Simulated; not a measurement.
# LaMg3 (Fm-3m): cell relaxations under several functionals

Aim: cell relaxations under several functionals, for LaMg3 (Fm-3m), run from a script.

Program: the Python package of the program. The levels of theory stand in the script. These are calculated values, not measurements.

## 1. Starting point

The structure is cubic, space group Fm-3m (No. 225). The conventional cell has a = 7.493 Å, b = 7.493 Å, c = 7.493 Å, α = 90.00°, β = 90.00°, γ = 90.00°. Around La (site symmetry m-3m) lie 8 Mg at 3.24 Å. Mg (site symmetry m-3m) has 8 Mg at 3.24 Å in its first shell of neighbours. Around Mg (site symmetry -43m) lie 4 La at 3.24 Å and 4 Mg at 3.24 Å.

lamg3.vasp, read by the script:

```text
LaMg3
1.0
   0.00000000    3.74650000    3.74650000
   3.74650000    0.00000000    3.74650000
   3.74650000    3.74650000    0.00000000
La Mg
1 3
Direct
   0.00000000    0.00000000    0.00000000
   0.50000000    0.50000000    0.50000000
   0.25000000    0.25000000    0.25000000
   0.75000000    0.75000000    0.75000000
```

## 2. Script

Contents of lattice.py:

```python
"""Relaxed cell of LaMg3 under several functionals."""

from dataclasses import dataclass

import dft as az
from ase.io import read
import numpy as np


@dataclass(frozen=True)
class Options:
    k_density: float = 4.5
    filling: str = "Fermi-Dirac"
    width_ev: float = 0.05
    fmax: float = 0.03


opts = Options()

def edges_and_angles(cell):
    cell = np.asarray(cell)
    a, b, c = np.linalg.norm(cell, axis=1)
    cosines = cell[1] @ cell[2] / (b * c), cell[0] @ cell[2] / (a * c), cell[0] @ cell[1] / (a * b)
    return (a, b, c, *np.degrees(np.arccos(cosines)))

atoms = read("lamg3.vasp", format="vasp")
system = az.Crystal.from_ase(atoms)

calc = (
    system.calculation()
    .kpoints(density=opts.k_density)
    .occupations(opts.filling, width=opts.width_ev)
    .relax(cell=True, force_tolerance=opts.fmax, max_steps=60)
)

levels = [("pbesol", "d3bj"), ("pbesol", "none"), ("blyp", "d3bj")]
print("level            a       b       c    alpha   beta  gamma  V/atom  steps")
for name, dispersion in levels:
    seen = []
    run = calc.functional(name, dispersion=dispersion).session().plan()
    outcome = run.execute(on_event=lambda e: seen.append(e) if e["event"] == "relax_step" else None)
    cell = outcome.lattice.cell_ang
    label = name if dispersion == "none" else f"{name}+{dispersion}"
    print("{:13s} {:7.4f} {:7.4f} {:7.4f} {:6.2f} {:6.2f} {:6.2f}".format(label, *edges_and_angles(cell)), f"{abs(np.linalg.det(cell)) / len(outcome.lattice.sites):7.3f} {len(seen):5d}")
```

## 3. The run

The run is started by

```
$ python lattice.py
```

The log of the run:

```text
level            a       b       c    alpha   beta  gamma  V/atom  steps
DeckWarning: basis.ecutwfc = 420 eV, auto-derived from the records' recommended cutoffs: set by La (normal level)
pbesol+d3bj    5.1539  5.1539  5.1539  60.00  60.00  60.00  24.200     4
pbesol         5.2520  5.2520  5.2520  60.00  60.00  60.00  25.610     4
blyp+d3bj      5.1454  5.1454  5.1454  60.00  60.00  60.00  24.081     5
```

(Warnings from the package without file and line.)

Wall time 20 s (1 thread of Intel Xeon Platinum 8488C (Sapphire Rapids), shared host); peak memory 0.56 GiB.

## 4. Run by run

The 3 runs, in the order started:

```csv
run,functional,dispersion,energy (eV/atom),final volume (Å³/atom),pressure (GPa),SCF cycles in all,CPU time (s)
1,pbesol,d3bj,-2974.8342,24.20,0.03,20,5.9
2,pbesol,none,-2974.4894,25.61,0.00,18,5.7
3,blyp,d3bj,-3013.2368,24.08,0.00,25,7.5
```

Energies are free energies F = E - TS of the smeared occupations. Totals hang on method, basis and potentials, so only like runs compare.

## 5. How the relaxation of run 1 went

Step by step:

| step | E - E(step 1) (eV/cell) | largest force component (eV/Å) | pressure (GPa) | volume (Å³) |
| --- | --- | --- | --- | --- |
| 1 | 0.0000 | 0.0000 | -3.07 | 105.17 |
| 2 | -0.0848 | 0.0000 | -0.20 | 97.32 |
| 3 | -0.0851 | 0.0000 | 0.02 | 96.80 |
| 4 | -0.0850 | 0.0000 | 0.03 | 96.80 |

Step 1 is the start. Step 4 repeats the geometry before it on a plane-wave basis chosen anew for that cell, so its energy need not be comparable with the rows above.

Lengths and angles in the start's conventional setting:

|  | before | after | change |
| --- | --- | --- | --- |
| a (Å) | 7.493 | 7.289 | -2.7 % |
| b (Å) | 7.493 | 7.289 | -2.7 % |
| c (Å) | 7.493 | 7.289 | -2.7 % |
| volume (Å³/atom) | 26.29 | 24.20 | -8.0 % |
| shortest distance (Å) | 3.245 | 3.156 | -2.7 % |
| space group (0.01 Å) | Fm-3m | Fm-3m | same |

Forces and stress were held to the start's 48 operations: a distortion of lower symmetry was not tested.

## 6. How the relaxation of run 3 went

The steps of the relaxation:

```
step  E - E(step 1) (eV/cell)  largest force component (eV/Å)  pressure (GPa)  volume (Å³)
   1                   0.0000                          0.0000           -3.09       105.17
   2                  -0.0905                          0.0000           -0.40        97.27
   3                  -0.0917                          0.0000            0.05        96.20
   4                  -0.0918                          0.0000            0.00        96.33
   5                  -0.0915                          0.0000            0.00        96.33
```

Step 1 is the start. Step 5 repeats the geometry before it on a plane-wave basis chosen anew for that cell, so its energy need not be comparable with the rows above.

Lengths and angles in the start's conventional setting:

|  | before | after | change |
| --- | --- | --- | --- |
| a (Å) | 7.493 | 7.277 | -2.9 % |
| b (Å) | 7.493 | 7.277 | -2.9 % |
| c (Å) | 7.493 | 7.277 | -2.9 % |
| volume (Å³/atom) | 26.29 | 24.08 | -8.4 % |
| shortest distance (Å) | 3.245 | 3.151 | -2.9 % |
| space group (0.01 Å) | Fm-3m | Fm-3m | same |

Forces and stress were held to the start's 48 operations: a distortion of lower symmetry was not tested.

## 7. Results

```
      quantity                                        value
 runs compared                                            3
relaxed volume  24.08 (blyp d3bj) to 25.61 Å³/atom (pbesol)
```

What this shows: From smallest to largest: BLYP+D3BJ (24.08 Å³ an atom, -8.4 % against the start), PBEsol+D3BJ (24.20 Å³ an atom, -8.0 % against the start) and PBEsol (25.61 Å³ an atom, -2.6 % against the start). The spread is 6.3 % in volume. In run 1, the volume shrank by 8.0 % over 2 moves, and the space group stayed Fm-3m. In run 3, the volume shrank by 8.4 % over 3 moves, and the space group stayed Fm-3m. Reading the output:
- Forces vanish by symmetry, so the ions can't move, and the end may be a saddle.
- BLYP and dispersion corrections can be off by several per cent in the lattices of metals, and by several GPa in the pressure at a fixed cell.
- For a metal this k-point mesh is coarse: on a finer one energies can move by several to tens of meV an atom and pressures by half a GPa or more, differences at one mesh by less.
- Edges and angles that the script prints are those of the cell as typed, here a primitive one.
